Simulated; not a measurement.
# LiAs (triplet): one geometry, many settings at distance As1–Li2 = 3.940 Å

Aim: run LiAs (triplet) at one geometry under a spread of methods and options, and see what each costs and gives.

The runs use an electronic-structure code, Gaussian basis; the settings change from run to run.

70 further runs of the same task are left out: 47 for a known fault of the program, 1 for a mislabelled method, 18 that didn't finish, 4 set aside as unsound or not needed.

### Step 1. The system

The geometry derives from a PBE0/def2-TZVP stationary point (not a proven minimum). One bond is set to the value named and the two fragments are kept rigid. No spin-orbit coupling is included. The filled d shell of As may be among the frozen orbitals whatever the setting's name suggests; the logs give the count.

2 atoms, charge 0, spin multiplicity 3.

Atoms are counted from 1 here; the program's logs count them from 0.

No contacts short enough for the rule that draws bonds.

### Step 2. NEVPT2(6,4)/cc-pVDZ

Input file in.yaml:

```yaml
crystal:
  periodic: [false, false, false]
  atoms:
    - {symbol: As, position_ang: [0.000000, 0.000000, 0.000000]}
    - {symbol: Li, position_ang: [0.000000, 0.000000, 3.940000]}
basis:
  gaussian: {orbitals: cc-pVDZ}
magnetization: {spin_polarized: false, initial_magnetization: 2}
correlation: {method: sc_nevpt2, electrons: outside_noble_gas, active_space: {window: {electrons: 6, orbitals: 4}}}
```

Command:

```
$ dft run in.yaml --threads 1 --pin off --events-out ev --progress --plain --max-ram 2393MiB
```

The log of the run:

```text
Functional definition: HF
  name "HF"
  cite "Fock, Z. Phys. 61, 126 (1930) doi:10.1007/BF01340294"
  parent pbe
  exchange = exact_x
  correlation = 0
459 factors; integrals over basis functions are off by at most 3.8e-4 eV
mean field evaluation 1: about -60995.4048 eV, gradient 6.7e0 eV
mean field evaluation 2: about -60995.4054 eV, gradient 6.7e0 eV
mean field evaluation 4: about -60995.6005 eV, gradient 4.4e0 eV
mean field evaluation 8: about -60995.8943 eV, gradient 4.1e-1 eV
mean field evaluation 16: about -60994.4795 eV, gradient 2.2e0 eV
mean field evaluation 32: about -60995.0761 eV, gradient 4.2e-1 eV
mean field evaluation 64: about -60995.0440 eV, gradient 7.8e-2 eV
mean field -60995.89853886 eV, -2241.5579267982 hartree, gradient 5.1e-6 eV, S^2 2.000000; 10 other end points of the search recorded, 0 dependent functions left out
reference -60995.89853886 eV, -2241.5579267982 hartree; 19, 17 occupied and 22, 24 virtual orbitals, 459 factors
state -60995.89853886 eV, -2241.5579267982 hartree
state -60995.89853886 eV, -2241.5579267982 hartree; corrected -60997.87069587 eV, -2241.6304022316 hartree
Total energy: -60997.87069587 eV, -2241.6304022316 hartree
```

Wall time 2.1 s (1 thread of Arm Neoverse V1, shared host).

From the report: 2 determinants; active occupations 2.00, 2.00, 1.00, 1.00.

### Step 3. CISD/cc-pVDZ

Input file in.yaml:

```yaml
crystal:
  periodic: [false, false, false]
  atoms:
    - {symbol: As, position_ang: [0.000000, 0.000000, 0.000000]}
    - {symbol: Li, position_ang: [0.000000, 0.000000, 3.940000]}
basis:
  gaussian: {orbitals: cc-pVDZ}
magnetization: {spin_polarized: false, initial_magnetization: 2}
correlation: {active_space: {ras: {orbitals: [8, 2, 22], electrons: 18, max_holes: 2, max_particles: 2}, fixed_orbitals: true}}
output: {forces: true}
```

The command is unchanged.

The log of the run (excerpt; [...] marks lines left out):

```text
Functional definition: HF
  name "HF"
  cite "Fock, Z. Phys. 61, 126 (1930) doi:10.1007/BF01340294"
  parent pbe
[...]
459 factors; integrals over basis functions are off by at most 3.8e-4 eV
[...]
mean field -60995.89853886 eV, -2241.5579267982 hartree, gradient 5.1e-6 eV, S^2 2.000000; 10 other end points of the search recorded, 0 dependent functions left out
reference -60995.89853886 eV, -2241.5579267982 hartree; 19, 17 occupied and 22, 24 virtual orbitals, 459 factors
state -60999.05778841 eV, -2241.6740270776 hartree
[...]
Total energy: -60999.05778841 eV, -2241.6740270776 hartree
Atom 0 at     0.000000     0.000000     0.000000 Å, force    -0.000000    -0.000000     0.823270 eV/Å
Atom 1 at     0.000000     0.000000     3.940000 Å, force    -0.000000     0.000000    -0.823270 eV/Å
Dipole moment:    -0.000000     0.000000     1.243147 e Å
```

Wall time 18 s (1 thread of Arm Neoverse V1, shared host).

From the report: 66,944 determinants.

### Step 4. CCSD on ROHF/cc-pVTZ-DK

Input file in.yaml:

```yaml
crystal:
  periodic: [false, false, false]
  atoms:
    - {symbol: As, position_ang: [0.000000, 0.000000, 0.000000]}
    - {symbol: Li, position_ang: [0.000000, 0.000000, 3.940000]}
basis:
  gaussian: {orbitals: cc-pVTZ-DK}
magnetization: {spin_polarized: false, initial_magnetization: 2}
correlation: {method: ccsd, electrons: outside_noble_gas}
output: {forces: true}
```

Same command.

The log of the run (excerpt; [...] marks lines left out):

```text
Functional definition: HF
  name "HF"
  cite "Fock, Z. Phys. 61, 126 (1930) doi:10.1007/BF01340294"
  parent pbe
[...]
460 factors; integrals over basis functions are off by at most 1.8e-3 eV
[...]
mean field -61672.50914778 eV, -2266.4229080528 hartree, gradient 8.1e-6 eV, S^2 2.000000; 23 other end points of the search recorded, 0 dependent functions left out
[...]
determinant -61672.50914778 eV, -2266.4229080528 hartree, with singles and doubles -61676.08468333 eV, -2266.5543065608 hartree
determinant -61671.74402077 eV, -2266.3947901538 hartree, with singles and doubles -61674.98168326 eV, -2266.5137720556 hartree
determinant -61671.22903810 eV, -2266.3758648897 hartree, with singles and doubles -61674.22770572 eV, -2266.4860638922 hartree
determinant -61671.11013200 eV, -2266.3714951710 hartree, with singles and doubles -61674.11838697 eV, -2266.4820465021 hartree
[...]
unrestricted determinant -61673.64318430 eV, -2266.4645831260 hartree, S^2 2.9068
15 core orbitals not correlated: weight in the atoms' cores, before any rotation towards them, 1.000 or more for the frozen orbitals, at most 0.000 for the correlated occupied ones
reference -61672.50914778 eV, -2266.4229080528 hartree; 4, 2 occupied and 54, 56 virtual orbitals, 460 factors
second order -2.79639664 eV of doubles, -0.08867131 eV of singles
cycle   1  -3.55952014 eV  change   -1.2e-6 eV  update   5.1e-6
[...]
cycle   8  -3.55952569 eV  change   -3.3e-7 eV  update   2.5e-7
WARN: the results are in doubt because among natural orbitals full CI differs from the method by -0.101 eV
[...]
Total energy: -61676.06867347 eV, -2266.5537182093 hartree
Relativity: scalar
Atom 0 at     0.000000     0.000000     0.000000 Å, force     0.000000     0.000000     0.571925 eV/Å
Atom 1 at     0.000000     0.000000     3.940000 Å, force    -0.000000    -0.000000    -0.571925 eV/Å
Dipole moment:    -0.000000    -0.000000     0.999062 e Å
In doubt: among natural orbitals full CI differs from the method by -0.101 eV
```

Wall time 24 s (1 thread of Arm Neoverse V1, shared host).

From the report: correlation -3.5595 eV; T1 0.138; largest double amplitude 0.12. Mind the lines of doubt at the end of the log.

### Step 5. MP2 on ROHF/6-31G

Input file in.yaml:

```yaml
crystal:
  periodic: [false, false, false]
  atoms:
    - {symbol: As, position_ang: [0.000000, 0.000000, 0.000000]}
    - {symbol: Li, position_ang: [0.000000, 0.000000, 3.940000]}
basis:
  gaussian: {orbitals: 6-31G}
magnetization: {spin_polarized: false, initial_magnetization: 2}
correlation: {method: mp2, electrons: valence}
```

The command is unchanged.

The log of the run (excerpt; [...] marks lines left out):

```text
Functional definition: HF
  name "HF"
  cite "Fock, Z. Phys. 61, 126 (1930) doi:10.1007/BF01340294"
  parent pbe
[...]
376 factors; integrals over basis functions are off by at most 4.5e-4 eV
[...]
mean field -60987.54507605 eV, -2241.2509427019 hartree, gradient 2.0e-6 eV, S^2 2.000000; 10 other end points of the search recorded, 0 dependent functions left out
[...]
unrestricted determinant -60988.67315645 eV, -2241.2923988921 hartree, S^2 2.9031
9 core orbitals not correlated: weight in the atoms' cores, before any rotation towards them, 1.000 or more for the frozen orbitals, at most 0.000 for the correlated occupied ones
reference -60987.54507605 eV, -2241.2509427019 hartree; 10, 8 occupied and 19, 21 virtual orbitals, 376 factors
second order -4.96206934 eV of doubles, -0.03306161 eV of singles
Total energy: -60992.54020700 eV, -2241.4345103787 hartree
```

It took 1.1 s on 1 thread of Arm Neoverse V1, shared host.

### Step 6. HF/6-31G*

Input file in.yaml:

```yaml
crystal:
  periodic: [false, false, false]
  atoms:
    - {symbol: As, position_ang: [0.000000, 0.000000, 0.000000]}
    - {symbol: Li, position_ang: [0.000000, 0.000000, 3.940000]}
basis:
  gaussian: {orbitals: "6-31G*", point_charges: [{charge: 0.50, position_ang: [4.986, -0.254, -0.353]}]}
magnetization: {spin_polarized: false, initial_magnetization: 2}
hamiltonian: {xc: hf}
accuracy: high
scf: {lower_state_search: light}
output: {forces: true, orbitals: {seedname: orbitals}}
```

The command is unchanged.

The log of the run (excerpt; [...] marks lines left out):

```text
Functional definition: HF
  name "HF"
  cite "Fock, Z. Phys. 61, 126 (1930) doi:10.1007/BF01340294"
  parent pbe
[...]
769 factors; integrals over basis functions are off by at most 4.5e-9 eV
[...]
mean field -60988.99746948 eV, -2241.3043171760 hartree, gradient 2.4e-8 eV, S^2 2.000000; 2 other end points of the search recorded, 0 dependent functions left out
[...]
reference -60988.99746948 eV, -2241.3043171760 hartree; 19, 17 occupied and 31, 33 virtual orbitals, 769 factors
Total energy: -60988.99746948 eV, -2241.3043171760 hartree
Atom 0 at     0.000000     0.000000     0.000000 Å, force     0.147829    -0.007531     1.111666 eV/Å
Atom 1 at     0.000000     0.000000     3.940000 Å, force    -0.049476     0.002520    -1.079533 eV/Å
Dipole moment:    -0.116931     0.005957     2.351110 e Å
```

Wall time 2 s (1 thread of Arm Neoverse V1, shared host).

### Step 7. NEVPT2(6,7)/cc-pVDZ

Input file in.yaml:

```yaml
crystal:
  periodic: [false, false, false]
  atoms:
    - {symbol: As, position_ang: [0.000000, 0.000000, 0.000000]}
    - {symbol: Li, position_ang: [0.000000, 0.000000, 3.940000]}
basis:
  gaussian: {orbitals: cc-pVDZ}
magnetization: {spin_polarized: false, initial_magnetization: 2}
correlation: {method: sc_nevpt2, electrons: outside_noble_gas, active_space: {window: {electrons: 6, orbitals: 7}}}
output: {forces: true}
```

The command is unchanged.

The log of the run (excerpt; [...] marks lines left out):

```text
Functional definition: HF
  name "HF"
  cite "Fock, Z. Phys. 61, 126 (1930) doi:10.1007/BF01340294"
  parent pbe
[...]
459 factors; integrals over basis functions are off by at most 3.8e-4 eV
[...]
mean field -60995.89853886 eV, -2241.5579267982 hartree, gradient 5.1e-6 eV, S^2 2.000000; 10 other end points of the search recorded, 0 dependent functions left out
reference -60995.89853886 eV, -2241.5579267982 hartree; 19, 17 occupied and 22, 24 virtual orbitals, 459 factors
state -60997.70697298 eV, -2241.6243855263 hartree
state -60997.70697298 eV, -2241.6243855263 hartree; corrected -60998.77808160 eV, -2241.6637480419 hartree
[...]
Total energy: -60998.77808160 eV, -2241.6637480419 hartree
Atom 0 at     0.000000     0.000000     0.000000 Å, force    -0.000000    -0.000000     0.334650 eV/Å
Atom 1 at     0.000000     0.000000     3.940000 Å, force     0.000000    -0.000000    -0.334650 eV/Å
Dipole moment:    -0.000000    -0.000000     0.472123 e Å
```

Wall time 12 s (1 thread of Arm Neoverse V1, shared host).

From the report: 296 determinants; active occupations 1.98, 1.44, 1.00, 1.00, 0.56, 0.01, 0.01.

### Step 8. CASSCF(2,3)/cc-pVDZ

Input file in.yaml:

```yaml
crystal:
  periodic: [false, false, false]
  atoms:
    - {symbol: As, position_ang: [0.000000, 0.000000, 0.000000]}
    - {symbol: Li, position_ang: [0.000000, 0.000000, 3.940000]}
basis:
  gaussian: {orbitals: cc-pVDZ}
magnetization: {spin_polarized: false, initial_magnetization: 2}
correlation: {active_space: {window: {electrons: 2, orbitals: 3}}}
accuracy: high
```

Same command.

The log of the run:

```text
Functional definition: HF
  name "HF"
  cite "Fock, Z. Phys. 61, 126 (1930) doi:10.1007/BF01340294"
  parent pbe
  exchange = exact_x
  correlation = 0
743 factors; integrals over basis functions are off by at most 4.6e-9 eV
mean field evaluation 1: about -60995.3961 eV, gradient 6.7e0 eV
mean field evaluation 2: about -60995.4016 eV, gradient 6.8e0 eV
mean field evaluation 4: about -60995.5996 eV, gradient 4.4e0 eV
mean field evaluation 8: about -60995.8945 eV, gradient 3.9e-1 eV
mean field evaluation 16: about -60995.8985 eV, gradient 1.2e-5 eV
mean field evaluation 32: about -60994.6178 eV, gradient 8.8e-6 eV
mean field evaluation 64: about -60995.8849 eV, gradient 7.8e-1 eV
mean field evaluation 96: about -60995.0322 eV, gradient 5.7e-1 eV
mean field -60995.89854117 eV, -2241.5579268829 hartree, gradient 1.6e-8 eV, S^2 2.000000; 12 other end points of the search recorded, 0 dependent functions left out
reference -60995.89854117 eV, -2241.5579268829 hartree; 19, 17 occupied and 22, 24 virtual orbitals, 743 factors
state -60995.89854117 eV, -2241.5579268829 hartree
Total energy: -60995.89854117 eV, -2241.5579268829 hartree
```

Wall time 3.4 s (1 thread of Arm Neoverse V1, shared host).

From the report: 9 determinants; active occupations 1.00, 1.00, 0.00. With so small a space the active step adds no correlation: the energy is the mean field's.

### Step 9. CCSD(T) on ROHF/cc-pVDZ

Changes to in.yaml since step 8:

```diff
@@ -8,3 +8,4 @@
 magnetization: {spin_polarized: false, initial_magnetization: 2}
-correlation: {active_space: {window: {electrons: 2, orbitals: 3}}}
-accuracy: high
+correlation: {method: ccsd_t, electrons: all}
+scf: {lower_state_search: light}
+output: {forces: true}
```

The command is unchanged.

The log of the run (excerpt; [...] marks lines left out):

```text
Functional definition: HF
  name "HF"
  cite "Fock, Z. Phys. 61, 126 (1930) doi:10.1007/BF01340294"
  parent pbe
[...]
459 factors; integrals over basis functions are off by at most 3.8e-4 eV
[...]
mean field -60995.89853886 eV, -2241.5579267982 hartree, gradient 5.1e-6 eV, S^2 2.000000; 18 other end points of the search recorded, 0 dependent functions left out
[...]
determinant -60995.89853886 eV, -2241.5579267982 hartree, with singles and doubles -60999.56483764 eV, -2241.6926607931 hartree
determinant -60995.04405212 eV, -2241.5265249896 hartree, with singles and doubles -60998.19354424 eV, -2241.6422666902 hartree
determinant -60994.61774893 eV, -2241.5108586365 hartree, with singles and doubles -60997.61757776 eV, -2241.6211003123 hartree
determinant -60994.47970939 eV, -2241.5057857769 hartree, with singles and doubles -60997.49881240 eV, -2241.6167357660 hartree
[...]
determinant -60995.41311724 eV, -2241.5400878825 hartree, with singles and doubles -60999.63642940 eV, -2241.6952917418 hartree
determinant -60995.89853886 eV, -2241.5579267982 hartree, with singles and doubles -60999.62300511 eV, -2241.6947984083 hartree
unrestricted determinant -60997.07343325 eV, -2241.6011033706 hartree, S^2 2.9074
reference -60995.89853886 eV, -2241.5579267982 hartree; 19, 17 occupied and 22, 24 virtual orbitals, 459 factors
second order -2.83546168 eV of doubles, -0.08817857 eV of singles
cycle   1  -3.72446577 eV  change    4.8e-7 eV  update   4.2e-6
[...]
cycle   8  -3.72446238 eV  change    5.8e-7 eV  update   2.9e-7
perturbative correction -0.14105628 eV, -0.0051837228 hartree
[...]
Total energy: -60999.76405753 eV, -2241.6999819892 hartree
Atom 0 at     0.000000     0.000000     0.000000 Å, force    -0.000000     0.000000     0.400575 eV/Å
Atom 1 at     0.000000     0.000000     3.940000 Å, force    -0.000000     0.000000    -0.400575 eV/Å
Dipole moment:    -0.000000    -0.000000     0.518253 e Å
```

Run time: 40 s. Hardware: 1 thread of Arm Neoverse V1, shared host.

From the report: correlation -3.8655 eV; T1 0.079; largest double amplitude 0.13.

### Step 10. BCCD(T) on UHF/def2-SVPD

Input file in.yaml:

```yaml
crystal:
  periodic: [false, false, false]
  atoms:
    - {symbol: As, position_ang: [0.000000, 0.000000, 0.000000]}
    - {symbol: Li, position_ang: [0.000000, 0.000000, 3.940000]}
basis:
  gaussian: {orbitals: def2-SVPD}
magnetization: {spin_polarized: true, initial_magnetization: 2}
correlation: {method: bccd_t, electrons: outside_noble_gas, diis_vectors: 2}
accuracy: high
```

The command is unchanged.

The log of the run (excerpt; [...] marks lines left out):

```text
Functional definition: HF
  name "HF"
  cite "Fock, Z. Phys. 61, 126 (1930) doi:10.1007/BF01340294"
  parent pbe
[...]
888 factors; integrals over basis functions are off by at most 4.1e-9 eV
[...]
mean field -60990.08841919 eV, -2241.3444088384 hartree, gradient 1.7e-8 eV, S^2 2.899107; 20 other end points of the search recorded, 0 dependent functions left out
determinant -60990.08841919 eV, -2241.3444088384 hartree, with singles and doubles -60992.23549125 eV, -2241.4233122815 hartree
determinant -60989.31753841 eV, -2241.3160794925 hartree, with singles and doubles -60991.72946646 eV, -2241.4047162134 hartree
determinant -60989.05888612 eV, -2241.3065741960 hartree, with singles and doubles -60991.20426218 eV, -2241.3854153121 hartree
determinant -60988.58082649 eV, -2241.2890058288 hartree, with singles and doubles -60991.05232852 eV, -2241.3798318530 hartree
[...]
determinant -60987.05287160 eV, -2241.2328545221 hartree, with singles and doubles -60989.13408507 eV, -2241.3093377066 hartree
determinant -60990.08841919 eV, -2241.3444088384 hartree, with singles and doubles -60992.24895991 eV, -2241.4238072457 hartree
determinant -60989.31753841 eV, -2241.3160794925 hartree, with singles and doubles -60991.90713858 eV, -2241.4112455433 hartree
15 core orbitals not correlated: weight in the atoms' cores, before any rotation towards them, 1.000 or more for the frozen orbitals, at most 0.000 for the correlated occupied ones
reference -60990.08841919 eV, -2241.3444088384 hartree; 4, 2 occupied and 31, 33 virtual orbitals, 888 factors
second order -1.67817762 eV of doubles, -0.00000000 eV of singles
cycle   1  -2.16369175 eV  change   -3.2e-3 eV  update   2.1e-2
[...]
cycle  52  -2.15376237 eV  change  -1.6e-10 eV  update  3.7e-10
perturbative correction -0.06117346 eV, -0.0022480831 hartree
Total energy: -60992.30335501 eV, -2241.4258062287 hartree
```

Wall time 19 s (1 thread of Arm Neoverse V1, shared host).

From the report: ⟨S²⟩ of the determinant 2.899 (pure triplet: 2.00); correlation -2.2149 eV; largest double amplitude 0.05. The determinant is far from a pure spin state, so its energy mixes those of several spin states (harmless only where they are near-degenerate, as at dissociation).

### Step 11. All runs side by side

Where basis and cores are those of an earlier FCI/cc-pVDZ run (-60999.1587 eV), and the state is the same kind, the miss against it is given. † marks a result that the program doubts.

| level | correlated | functions | energy (eV) | from FCI (meV) | time |
| --- | --- | --- | --- | --- | --- |
| NEVPT2(6,4)/cc-pVDZ | outside noble gas | 41 | -60997.8707 | 1288.0 | 2.1 s |
| CISD/cc-pVDZ | valence | 41 | -60999.0578 |  | 18 s |
| CCSD on ROHF/cc-pVTZ-DK † | outside noble gas | 73 | -61676.0687 |  | 24 s |
| MP2 on ROHF/6-31G | valence | 38 | -60992.5402 |  | 1.1 s |
| HF/6-31G* (beside a point charge) |  | 50 | -60988.9975 |  | 2 s |
| NEVPT2(6,7)/cc-pVDZ | outside noble gas | 41 | -60998.7781 | 380.6 | 12 s |
| CASSCF(2,3)/cc-pVDZ |  | 41 | -60995.8985 | 3260.1 | 3.4 s |
| CCSD(T) on ROHF/cc-pVDZ | all | 41 | -60999.7641 |  | 40 s |
| BCCD(T) on UHF/def2-SVPD | outside noble gas | 50 | -60992.3034 |  | 19 s |

### Step 12. Outcome

| quantity | value |
| --- | --- |
| runs | 9 |
| quickest | MP2 on ROHF/6-31G, 1.1 s |
| slowest | CCSD(T) on ROHF/cc-pVDZ, 40 s |

Total energies in different bases, with other cores or another treatment of relativity can't be set against each other. CCSD(T) on ROHF/cc-pVDZ took 36 times as long as MP2 on ROHF/6-31G; the jobs differ in more than the method. Among the correlated runs with a miss given, it spans +381 to +1288 meV. Hartree-Fock, CASSCF and CASCI lack dynamic correlation by design.
